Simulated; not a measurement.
# CaGaSnH: the effect of exx share

Crystal: CaGaSnH.

```xyz
4
Lattice="4.3852 0.0000 0.0000 -2.1926 3.7977 0.0000 0.0000 0.0000 4.9679" Properties=species:S:1:pos:R:3 pbc="T T T"
Sn    2.1926    1.2659    2.2182
Ga    0.0000    0.0000    3.0622
Ca    0.0000    2.5318    0.0000
H     0.0000    0.0000    4.7891
```

Alike in all runs:

* Program: an electronic-structure code
* Task: single point
* Functional: r2SCAN0 form with a typed share of exact exchange
* Potentials or basis: built-in PAW
* Cutoff: 500 eV (not typed: the program's choice for these potentials)
* k mesh: 4 × 4 × 3
* Occupations: fermi-dirac, width 0.05 eV
* Spin: no spin polarisation

One run gave: gap on the mesh 1.30 eV; pressure -1.5 GPa; largest force 0.20 eV/Å. Which exx share did it use?
A. 0.5
B. 0.1
C. 0.35
D. 0.25
E. 0

B.

| exx share | functional | gap on the mesh (eV) | pressure (GPa) | largest force (eV/Å) |
| --- | --- | --- | --- | --- |
| 0 | r2SCAN0 form with a typed share of exact exchange | 0.92 | -1.3 | 0.17 |
| 0.1 | r2SCAN0 form with a typed share of exact exchange | 1.30 | -1.5 | 0.20 |
| 0.15 | r2SCAN0 form with a typed share of exact exchange | 1.49 | -1.5 | 0.21 |
| 0.25 | r2SCAN0 | 1.88 | -1.7 | 0.26 |
| 0.35 | r2SCAN0 form with a typed share of exact exchange | 2.29 | -1.9 | 0.31 |
| 0.5 | r2SCAN0 form with a typed share of exact exchange | 2.90 | -2.1 | 0.38 |

Caveats: all runs use coarse meshes; odd divisions of the mesh miss points on the zone boundary, where band edges often lie, so the gap on the mesh can be too wide; spin-orbit coupling is left out, which moves the levels of the heavy elements; the PAW data sets come from PBE, with cores solved anew for the run's functional, which leaves a small shift of forces and pressure; the thresholds are loose for stress (some runs).

A k mesh can miss the band edges.

Cost: 6 timed runs behind this (inputs of 4 atoms) took 3.4 to 39 s of wall time each (median 31 s), on 2 threads of Arm Neoverse V2. For example: r2SCAN0 single point, 32 s. Launch command: `dft run input.yaml --threads 2 --pin off --max-ram 5632MiB --backend cpu --events-out ev --progress --plain --runs-dir out`. The hosts were shared with other jobs. The program was a development build.
